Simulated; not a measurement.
# ZrH2 (quintet): correlated methods under varied settings at angle H2–Zr1–H3 = 66.3°

What do other methods and options give for ZrH2 (quintet) at this geometry, and how long do they take?

Method: the settings change from run to run; program: unnamed code, Gaussian basis.

25 further runs of the same task are left out: 18 for a known fault of the program, 7 that didn't finish.

### 1 What is computed

The geometry derives from a PBE0/def2-TZVP stationary point (not a proven minimum). One angle is set to the value named; bond lengths are kept. No spin-orbit coupling is included. Elements past krypton take def2 core potentials.

3 atoms, charge 0, spin multiplicity 5.

Atoms are counted from 1 here; the program's logs count them from 0.

Bond lengths: Zr1–H2 1.969 Å, Zr1–H3 1.969 Å. Angles: H2–Zr1–H3 66.3°.

Geometry (Å):

```
atom    x (Å)   y (Å)    z (Å)
 Zr1  -0.0356  0.0000   0.0000
  H2   1.6127  0.0000  -1.0766
  H3   1.6127  0.0000   1.0766
```

### 2 BCCD(T) on ROHF/def2-SVP

The input, in.yaml:

```yaml
crystal:
  periodic: [false, false, false]
  atoms:
    - {symbol: Zr, position_ang: [-0.035638, 0.000000, 0.000000]}
    - {symbol: H, position_ang: [1.612724, 0.000000, -1.076604]}
    - {symbol: H, position_ang: [1.612724, 0.000000, 1.076604]}
basis:
  gaussian: {orbitals: def2-SVP}
magnetization: {spin_polarized: false, initial_magnetization: 4}
correlation: {method: bccd_t, electrons: outside_noble_gas}
output: {forces: true}
```

Launch:

```sh
$ dft run in.yaml --threads 1 --pin off --events-out ev --progress --plain --max-ram 2393MiB
```

The log of the run:

```text
Functional definition: HF
  name "HF"
  cite "Fock, Z. Phys. 61, 126 (1930) doi:10.1007/BF01340294"
  parent pbe
  exchange = exact_x
  correlation = 0
436 factors; integrals over basis functions are off by at most 8.8e-4 eV
mean field evaluation 1: about -1290.9837 eV, gradient 8.4e0 eV
mean field evaluation 2: about -1290.9939 eV, gradient 8.4e0 eV
mean field evaluation 4: about -1291.9715 eV, gradient 1.3e0 eV
mean field evaluation 8: about -1292.0200 eV, gradient 2.2e-1 eV
mean field evaluation 16: about -1292.0247 eV, gradient 1.8e-2 eV
mean field evaluation 32: about -1292.0247 eV, gradient 5.8e-6 eV
mean field evaluation 64: about -1292.0247 eV, gradient 7.6e-5 eV
mean field evaluation 96: about -1291.8699 eV, gradient 1.7e-6 eV
mean field evaluation 128: about -1291.8887 eV, gradient 4.6e-1 eV
mean field evaluation 160: about -1292.0464 eV, gradient 1.2e0 eV
mean field evaluation 192: about -1292.1884 eV, gradient 1.3e0 eV
mean field evaluation 224: about -1291.8657 eV, gradient 1.2e0 eV
mean field evaluation 256: about -1291.0683 eV, gradient 5.3e-1 eV
mean field evaluation 288: about -1292.1510 eV, gradient 9.7e-1 eV
mean field evaluation 320: about -1292.0180 eV, gradient 7.0e-4 eV
mean field evaluation 352: about -1292.2285 eV, gradient 2.4e-1 eV
mean field evaluation 384: about -1292.0622 eV, gradient 9.4e-1 eV
mean field evaluation 416: about -1291.9817 eV, gradient 1.6e0 eV
mean field evaluation 448: about -1292.2372 eV, gradient 9.3e-2 eV
mean field evaluation 480: about -1291.8535 eV, gradient 2.7e-3 eV
mean field evaluation 512: about -1291.7467 eV, gradient 4.1e-1 eV
mean field evaluation 544: about -1291.3469 eV, gradient 2.4e0 eV
mean field evaluation 576: about -1291.2464 eV, gradient 6.0e-1 eV
mean field evaluation 608: about -1290.7695 eV, gradient 5.4e0 eV
mean field evaluation 640: about -1290.3242 eV, gradient 1.5e-4 eV
mean field evaluation 672: about -1290.9900 eV, gradient 5.2e-1 eV
mean field evaluation 704: about -1291.0042 eV, gradient 2.6e0 eV
mean field evaluation 736: about -1289.6660 eV, gradient 5.4e-2 eV
mean field evaluation 768: about -1287.3119 eV, gradient 5.9e0 eV
mean field evaluation 800: about -1291.7380 eV, gradient 5.5e-1 eV
mean field evaluation 832: about -1291.7788 eV, gradient 4.9e-1 eV
mean field evaluation 864: about -1290.4990 eV, gradient 7.5e0 eV
mean field evaluation 896: about -1291.0194 eV, gradient 4.8e-2 eV
mean field evaluation 928: about -1290.9804 eV, gradient 1.9e0 eV
mean field evaluation 960: about -1290.7694 eV, gradient 6.3e-1 eV
mean field evaluation 992: about -1290.9245 eV, gradient 3.1e-4 eV
mean field evaluation 1024: about -1290.1968 eV, gradient 3.5e-2 eV
mean field evaluation 1056: about -1291.2066 eV, gradient 3.9e0 eV
mean field evaluation 1088: about -1290.4880 eV, gradient 1.8e-1 eV
mean field evaluation 1120: about -1287.6042 eV, gradient 8.7e0 eV
mean field evaluation 1152: about -1289.8713 eV, gradient 4.2e-4 eV
mean field evaluation 1184: about -1289.6546 eV, gradient 1.4e0 eV
mean field evaluation 1216: about -1289.3199 eV, gradient 5.0e-3 eV
mean field evaluation 1248: about -1291.8699 eV, gradient 1.9e-3 eV
mean field evaluation 1280: about -1291.0196 eV, gradient 3.1e-2 eV
mean field evaluation 1312: about -1290.7963 eV, gradient 2.8e-1 eV
mean field evaluation 1344: about -1290.3129 eV, gradient 6.9e0 eV
mean field evaluation 1376: about -1291.0417 eV, gradient 1.7e-2 eV
mean field evaluation 1408: about -1292.0163 eV, gradient 8.3e-2 eV
mean field evaluation 1440: about -1290.3132 eV, gradient 1.1e-1 eV
mean field -1292.23947038 eV, -47.4889246250 hartree, gradient 2.8e-6 eV, S^2 6.000000; 48 other end points of the search recorded, 0 dependent functions left out
mean field evaluation 1472: about -1292.2998 eV, gradient 2.9e-4 eV
mean field evaluation 1504: about -1292.0628 eV, gradient 3.2e0 eV
mean field evaluation 1536: about -1292.3745 eV, gradient 1.5e0 eV
mean field evaluation 1568: about -1292.3804 eV, gradient 1.4e-1 eV
mean field evaluation 1600: about -1292.1240 eV, gradient 8.6e-1 eV
mean field evaluation 1632: about -1292.2997 eV, gradient 9.0e-2 eV
mean field evaluation 1664: about -1292.0086 eV, gradient 5.8e-1 eV
mean field evaluation 1696: about -1292.1437 eV, gradient 3.1e-2 eV
determinant -1292.23947038 eV, -47.4889246250 hartree, with singles and doubles -1294.13240997 eV, -47.5584888719 hartree
determinant -1292.02469482 eV, -47.4810317690 hartree, with singles and doubles -1294.18842404 eV, -47.5605473512 hartree
determinant -1292.01799600 eV, -47.4807855919 hartree, with singles and doubles -1294.03027248 eV, -47.5547353883 hartree
determinant -1291.86990999 eV, -47.4753435311 hartree, with singles and doubles -1294.07705666 eV, -47.5564546754 hartree
determinant -1291.85350268 eV, -47.4747405736 hartree, with singles and doubles -1293.70690610 eV, -47.5428518931 hartree
determinant -1291.84565173 eV, -47.4744520568 hartree, with singles and doubles -1293.95095345 eV, -47.5518204680 hartree
determinant -1291.72247192 eV, -47.4699252822 hartree, with singles and doubles -1293.75249308 eV, -47.5445271837 hartree
determinant -1291.71064857 eV, -47.4694907820 hartree, with singles and doubles -1293.56751088 eV, -47.5377292133 hartree
determinant -1291.24933289 eV, -47.4525377433 hartree, with singles and doubles -1293.25078858 eV, -47.5260898834 hartree
determinant -1291.07821607 eV, -47.4462493163 hartree, with singles and doubles -1293.33413604 eV, -47.5291528461 hartree
determinant -1291.04173870 eV, -47.4449087976 hartree, with singles and doubles -1293.28525199 eV, -47.5273563904 hartree
determinant -1291.01976370 eV, -47.4441012312 hartree, with singles and doubles -1293.21272267 eV, -47.5246909870 hartree
determinant -1290.98070273 eV, -47.4426657670 hartree, with singles and doubles -1292.85570488 eV, -47.5115708251 hartree
determinant -1290.92451872 eV, -47.4406010427 hartree, with singles and doubles -1293.12469235 eV, -47.5214559324 hartree
determinant -1290.79611880 eV, -47.4358824329 hartree, with singles and doubles -1293.04600175 eV, -47.5185641063 hartree
determinant -1290.48335987 eV, -47.4243887541 hartree, with singles and doubles -1292.68332815 eV, -47.5052360971 hartree
determinant -1290.46746515 eV, -47.4238046339 hartree, with singles and doubles -1292.67624904 eV, -47.5049759449 hartree
determinant -1290.32415486 eV, -47.4185380779 hartree, with singles and doubles -1292.15581966 eV, -47.4858505177 hartree
determinant -1290.19691423 eV, -47.4138620712 hartree, with singles and doubles -1292.64409326 eV, -47.5037942417 hartree
determinant -1290.07695372 eV, -47.4094536037 hartree, with singles and doubles -1292.54287730 eV, -47.5000746238 hartree
determinant -1289.94755985 eV, -47.4046984666 hartree, with singles and doubles -1292.30724025 eV, -47.4914151218 hartree
determinant -1289.87132491 eV, -47.4018968842 hartree, with singles and doubles -1292.01019657 eV, -47.4804989679 hartree
determinant -1289.85307018 eV, -47.4012260355 hartree, with singles and doubles -1292.17838536 eV, -47.4866797920 hartree
determinant -1289.81680425 eV, -47.3998932868 hartree, with singles and doubles -1291.74352979 eV, -47.4706991446 hartree
determinant -1289.67810426 eV, -47.3947961564 hartree, with singles and doubles -1291.82937447 eV, -47.4738538785 hartree
determinant -1289.31993652 eV, -47.3816337347 hartree, with singles and doubles -1291.79618223 eV, -47.4726340861 hartree
determinant -1292.23947038 eV, -47.4889246250 hartree, with singles and doubles -1294.14382599 eV, -47.5589084028 hartree
determinant -1292.02469482 eV, -47.4810317690 hartree, with singles and doubles -1294.19359240 eV, -47.5607372848 hartree
determinant -1292.01799600 eV, -47.4807855919 hartree, with singles and doubles -1294.04772485 eV, -47.5553767511 hartree
determinant -1291.86990999 eV, -47.4753435311 hartree, with singles and doubles -1294.09087136 eV, -47.5569623563 hartree
determinant -1291.85350268 eV, -47.4747405736 hartree, with singles and doubles -1293.71707449 eV, -47.5432255744 hartree
determinant -1291.84565173 eV, -47.4744520568 hartree, with singles and doubles -1293.98817527 eV, -47.5531883446 hartree
determinant -1291.72247192 eV, -47.4699252822 hartree, with singles and doubles -1293.75551610 eV, -47.5446382776 hartree
4 core orbitals not correlated: weight in the atoms' cores, before any rotation towards them, 0.999 or more for the frozen orbitals, at most 0.001 for the correlated occupied ones
reference -1292.02469482 eV, -47.4810317690 hartree; 5, 1 occupied and 32, 36 virtual orbitals, 436 factors
second order -1.53321565 eV of doubles, -0.10151395 eV of singles
cycle   1  -2.17114415 eV  change   -2.2e-3 eV  update   8.1e-3
cycle   2  -2.16584782 eV  change    5.3e-3 eV  update   2.3e-3
cycle   3  -2.16472245 eV  change    1.1e-3 eV  update   8.8e-4
cycle   4  -2.16457453 eV  change    1.5e-4 eV  update   4.0e-4
cycle   5  -2.16446042 eV  change    1.1e-4 eV  update   2.3e-4
cycle   6  -2.16438629 eV  change    7.4e-5 eV  update   1.4e-4
cycle   7  -2.16438618 eV  change    1.1e-7 eV  update   8.7e-5
cycle   8  -2.16439671 eV  change   -1.1e-5 eV  update   5.0e-5
cycle   9  -2.16439913 eV  change   -2.4e-6 eV  update   2.6e-5
cycle  10  -2.16440275 eV  change   -3.6e-6 eV  update   1.4e-5
cycle  11  -2.16440773 eV  change   -5.0e-6 eV  update   9.5e-6
cycle  12  -2.16440855 eV  change   -8.3e-7 eV  update   6.4e-6
cycle  13  -2.16440909 eV  change   -5.4e-7 eV  update   4.1e-6
cycle  14  -2.16441029 eV  change   -1.2e-6 eV  update   2.7e-6
cycle  15  -2.16441107 eV  change   -7.8e-7 eV  update   1.9e-6
cycle  16  -2.16441115 eV  change   -7.3e-8 eV  update   1.1e-6
cycle  17  -2.16441112 eV  change    2.2e-8 eV  update   5.3e-7
perturbative correction -0.06858532 eV, -0.0025204639 hartree
WARN: these amplitudes may be one of several solutions (largest doubles amplitude 0.08, level shift 1.56 eV)
the calculation of the forces begins
Total energy: -1294.25769126 eV, -47.5630928746 hartree
Atom 0 at    -0.035638     0.000000     0.000000 Å, force    -1.328800     0.000000    -0.000000 eV/Å
Atom 1 at     1.612724     0.000000    -1.076604 Å, force     0.664400    -0.000000     0.576094 eV/Å
Atom 2 at     1.612724     0.000000     1.076604 Å, force     0.664400    -0.000000    -0.576094 eV/Å
Dipole moment:    -0.319287     0.000000    -0.000000 e Å
```

Run time: 11 s. Hardware: 1 thread of Intel Xeon 6975P-C, shared host.

From the report: correlation -2.2330 eV; largest double amplitude 0.08. The report flags that the cluster equations may have other roots.

### 3 BCCD(T) on UHF/def2-SVP

Edit in.yaml of step 2 so:

```diff
@@ -8,4 +8,4 @@
   gaussian: {orbitals: def2-SVP}
-magnetization: {spin_polarized: false, initial_magnetization: 4}
-correlation: {method: bccd_t, electrons: outside_noble_gas}
+magnetization: {spin_polarized: true, initial_magnetization: 4}
+correlation: {method: bccd_t, electrons: outside_noble_gas, diis_vectors: 2}
 output: {forces: true}
```

Same command.

The log of the run:

```text
Functional definition: HF
  name "HF"
  cite "Fock, Z. Phys. 61, 126 (1930) doi:10.1007/BF01340294"
  parent pbe
  exchange = exact_x
  correlation = 0
436 factors; integrals over basis functions are off by at most 8.8e-4 eV
mean field evaluation 1: about -1291.2797 eV, gradient 8.1e0 eV
mean field evaluation 2: about -1291.2910 eV, gradient 8.1e0 eV
mean field evaluation 4: about -1292.2044 eV, gradient 1.4e0 eV
mean field evaluation 8: about -1292.2944 eV, gradient 2.0e-1 eV
mean field evaluation 16: about -1292.2998 eV, gradient 9.4e-3 eV
mean field evaluation 32: about -1292.2937 eV, gradient 1.6e0 eV
mean field evaluation 64: about -1292.0248 eV, gradient 3.3e0 eV
mean field evaluation 96: about -1292.2998 eV, gradient 2.2e-6 eV
mean field evaluation 128: about -1292.0806 eV, gradient 1.5e0 eV
mean field evaluation 160: about -1292.2290 eV, gradient 1.5e0 eV
mean field evaluation 192: about -1292.1776 eV, gradient 1.8e-1 eV
mean field evaluation 224: about -1292.0075 eV, gradient 5.0e-2 eV
mean field evaluation 256: about -1292.2999 eV, gradient 6.6e-2 eV
mean field evaluation 288: about -1292.3803 eV, gradient 7.6e-2 eV
mean field evaluation 320: about -1292.1766 eV, gradient 2.8e-3 eV
mean field evaluation 352: about -1292.0076 eV, gradient 3.3e-4 eV
mean field evaluation 384: about -1291.9843 eV, gradient 8.9e-4 eV
mean field evaluation 416: about -1292.1786 eV, gradient 2.5e-1 eV
mean field evaluation 448: about -1292.1840 eV, gradient 1.7e-1 eV
mean field evaluation 480: about -1292.1766 eV, gradient 4.2e-3 eV
mean field evaluation 512: about -1292.0076 eV, gradient 3.5e-4 eV
mean field evaluation 544: about -1292.1644 eV, gradient 6.4e-1 eV
mean field evaluation 576: about -1291.7804 eV, gradient 8.1e-1 eV
mean field evaluation 608: about -1291.1957 eV, gradient 6.7e-1 eV
mean field evaluation 640: about -1291.7232 eV, gradient 8.1e-1 eV
mean field evaluation 672: about -1292.1648 eV, gradient 3.0e-1 eV
mean field evaluation 704: about -1290.7406 eV, gradient 2.3e0 eV
mean field evaluation 736: about -1290.5450 eV, gradient 8.6e0 eV
mean field evaluation 768: about -1290.4933 eV, gradient 2.6e-2 eV
mean field evaluation 800: about -1291.1006 eV, gradient 3.3e-1 eV
mean field evaluation 832: about -1290.8321 eV, gradient 7.0e-1 eV
mean field evaluation 864: about -1289.9188 eV, gradient 1.7e0 eV
mean field evaluation 896: about -1290.1414 eV, gradient 8.4e-1 eV
mean field evaluation 928: about -1289.7528 eV, gradient 5.7e-1 eV
mean field evaluation 960: about -1290.2775 eV, gradient 3.8e0 eV
mean field evaluation 992: about -1292.1499 eV, gradient 1.1e-3 eV
mean field evaluation 1024: about -1291.6979 eV, gradient 3.1e0 eV
mean field evaluation 1056: about -1291.3680 eV, gradient 9.4e-4 eV
mean field evaluation 1088: about -1291.1103 eV, gradient 3.3e-1 eV
mean field evaluation 1120: about -1291.0450 eV, gradient 1.6e-3 eV
mean field evaluation 1152: about -1290.9356 eV, gradient 1.1e0 eV
mean field evaluation 1184: about -1292.1261 eV, gradient 1.9e-6 eV
mean field evaluation 1216: about -1291.1040 eV, gradient 1.1e-4 eV
mean field -1292.38021880 eV, -47.4940970340 hartree, gradient 4.8e-6 eV, S^2 6.013591; 45 other end points of the search recorded, 0 dependent functions left out
determinant -1292.38021880 eV, -47.4940970340 hartree, with singles and doubles -1294.22050448 eV, -47.5617262855 hartree
determinant -1292.29978982 eV, -47.4911413237 hartree, with singles and doubles -1294.27488343 eV, -47.5637246749 hartree
determinant -1292.17657835 eV, -47.4866133857 hartree, with singles and doubles -1294.12704413 eV, -47.5582916809 hartree
determinant -1292.14990396 eV, -47.4856331197 hartree, with singles and doubles -1294.16399723 eV, -47.5596496825 hartree
determinant -1292.12612357 eV, -47.4847592067 hartree, with singles and doubles -1294.03101899 eV, -47.5547628223 hartree
determinant -1292.00755734 eV, -47.4804019779 hartree, with singles and doubles -1293.80065199 eV, -47.5462969909 hartree
determinant -1291.98429370 eV, -47.4795470549 hartree, with singles and doubles -1293.83225219 eV, -47.5474582771 hartree
determinant -1291.83909182 eV, -47.4742109842 hartree, with singles and doubles -1293.64902429 eV, -47.5407247757 hartree
determinant -1291.40758467 eV, -47.4583533891 hartree, with singles and doubles -1293.34801581 eV, -47.5296629184 hartree
determinant -1291.36801718 eV, -47.4568993106 hartree, with singles and doubles -1293.41037865 eV, -47.5319547104 hartree
determinant -1291.32777596 eV, -47.4554204733 hartree, with singles and doubles -1293.32645233 eV, -47.5288704749 hartree
determinant -1291.31569311 eV, -47.4549764365 hartree, with singles and doubles -1293.36069424 eV, -47.5301288419 hartree
determinant -1291.29032617 eV, -47.4540442186 hartree, with singles and doubles -1293.28545585 eV, -47.5273638823 hartree
determinant -1291.14821981 eV, -47.4488219063 hartree, with singles and doubles -1293.18227085 eV, -47.5235719033 hartree
determinant -1291.10404409 eV, -47.4471984786 hartree, with singles and doubles -1292.93596871 eV, -47.5145204668 hartree
determinant -1291.04495830 eV, -47.4450271159 hartree, with singles and doubles -1293.11316688 eV, -47.5210323791 hartree
determinant -1290.77877779 eV, -47.4352451626 hartree, with singles and doubles -1292.64301318 eV, -47.5037545493 hartree
determinant -1290.74876008 eV, -47.4341420322 hartree, with singles and doubles -1292.73384104 eV, -47.5070924116 hartree
determinant -1290.49326122 eV, -47.4247526222 hartree, with singles and doubles -1292.56025656 eV, -47.5007132998 hartree
determinant -1290.12783061 eV, -47.4113232950 hartree, with singles and doubles -1291.93560246 eV, -47.4777576850 hartree
determinant -1289.97101688 eV, -47.4055604965 hartree, with singles and doubles -1291.82640520 eV, -47.4737447597 hartree
determinant -1292.38021880 eV, -47.4940970340 hartree, with singles and doubles -1294.22965672 eV, -47.5620626240 hartree
determinant -1292.29978982 eV, -47.4911413237 hartree, with singles and doubles -1294.27581280 eV, -47.5637588287 hartree
determinant -1292.17657835 eV, -47.4866133857 hartree, with singles and doubles -1294.13856916 eV, -47.5587152180 hartree
determinant -1292.14990396 eV, -47.4856331197 hartree, with singles and doubles -1294.16986508 eV, -47.5598653218 hartree
determinant -1292.12612357 eV, -47.4847592067 hartree, with singles and doubles -1294.05348925 eV, -47.5555885888 hartree
determinant -1292.00755734 eV, -47.4804019779 hartree, with singles and doubles -1293.80710896 eV, -47.5465342802 hartree
determinant -1291.98429370 eV, -47.4795470549 hartree, with singles and doubles -1293.83361741 eV, -47.5475084480 hartree
4 core orbitals not correlated: weight in the atoms' cores, before any rotation towards them, 0.998 or more for the frozen orbitals, at most 0.001 for the correlated occupied ones
reference -1292.29978982 eV, -47.4911413237 hartree; 5, 1 occupied and 32, 36 virtual orbitals, 436 factors
second order -1.41088478 eV of doubles, -0.00000000 eV of singles
cycle   1  -1.97165983 eV  change    4.4e-3 eV  update   9.2e-3
cycle   2  -1.96732693 eV  change    4.3e-3 eV  update   2.4e-3
cycle   3  -1.96654370 eV  change    7.8e-4 eV  update   1.0e-3
cycle   4  -1.96688795 eV  change   -3.4e-4 eV  update   4.6e-4
cycle   5  -1.96708836 eV  change   -2.0e-4 eV  update   2.8e-4
cycle   6  -1.96723153 eV  change   -1.4e-4 eV  update   1.8e-4
cycle   7  -1.96724661 eV  change   -1.5e-5 eV  update   1.1e-4
cycle   8  -1.96726979 eV  change   -2.3e-5 eV  update   7.4e-5
cycle   9  -1.96726787 eV  change    1.9e-6 eV  update   4.5e-5
cycle  10  -1.96726851 eV  change   -6.4e-7 eV  update   3.2e-5
cycle  11  -1.96726233 eV  change    6.2e-6 eV  update   2.4e-5
cycle  12  -1.96726278 eV  change   -4.5e-7 eV  update   1.6e-5
cycle  13  -1.96726071 eV  change    2.1e-6 eV  update   1.2e-5
cycle  14  -1.96726112 eV  change   -4.1e-7 eV  update   7.2e-6
cycle  15  -1.96726069 eV  change    4.3e-7 eV  update   4.6e-6
cycle  16  -1.96726135 eV  change   -6.5e-7 eV  update   3.3e-6
cycle  17  -1.96726117 eV  change    1.8e-7 eV  update   1.9e-6
cycle  18  -1.96726139 eV  change   -2.2e-7 eV  update   1.4e-6
cycle  19  -1.96726142 eV  change   -3.2e-8 eV  update   1.1e-6
cycle  20  -1.96726148 eV  change   -6.3e-8 eV  update   7.7e-7
cycle  21  -1.96726151 eV  change   -3.0e-8 eV  update   6.0e-7
perturbative correction -0.06712066 eV, -0.0024666388 hartree
WARN: these amplitudes may be one of several solutions (largest doubles amplitude 0.08, level shift 0.05 eV)
the calculation of the forces begins
Total energy: -1294.33417200 eV, -47.5659034897 hartree
Atom 0 at    -0.035638     0.000000     0.000000 Å, force    -1.346141     0.000000    -0.000000 eV/Å
Atom 1 at     1.612724     0.000000    -1.076604 Å, force     0.673070    -0.000000     0.579379 eV/Å
Atom 2 at     1.612724     0.000000     1.076604 Å, force     0.673071    -0.000000    -0.579379 eV/Å
Dipole moment:    -0.324245     0.000000     0.000000 e Å
```

Run time: 11 s. Hardware: 1 thread of Intel Xeon 6975P-C, shared host.

From the report: ⟨S²⟩ of the determinant 6.032 (pure quintet: 6.00); correlation -2.0344 eV; largest double amplitude 0.08. The report flags that the cluster equations may have other roots.

(Part 1 of 2 ends here.)
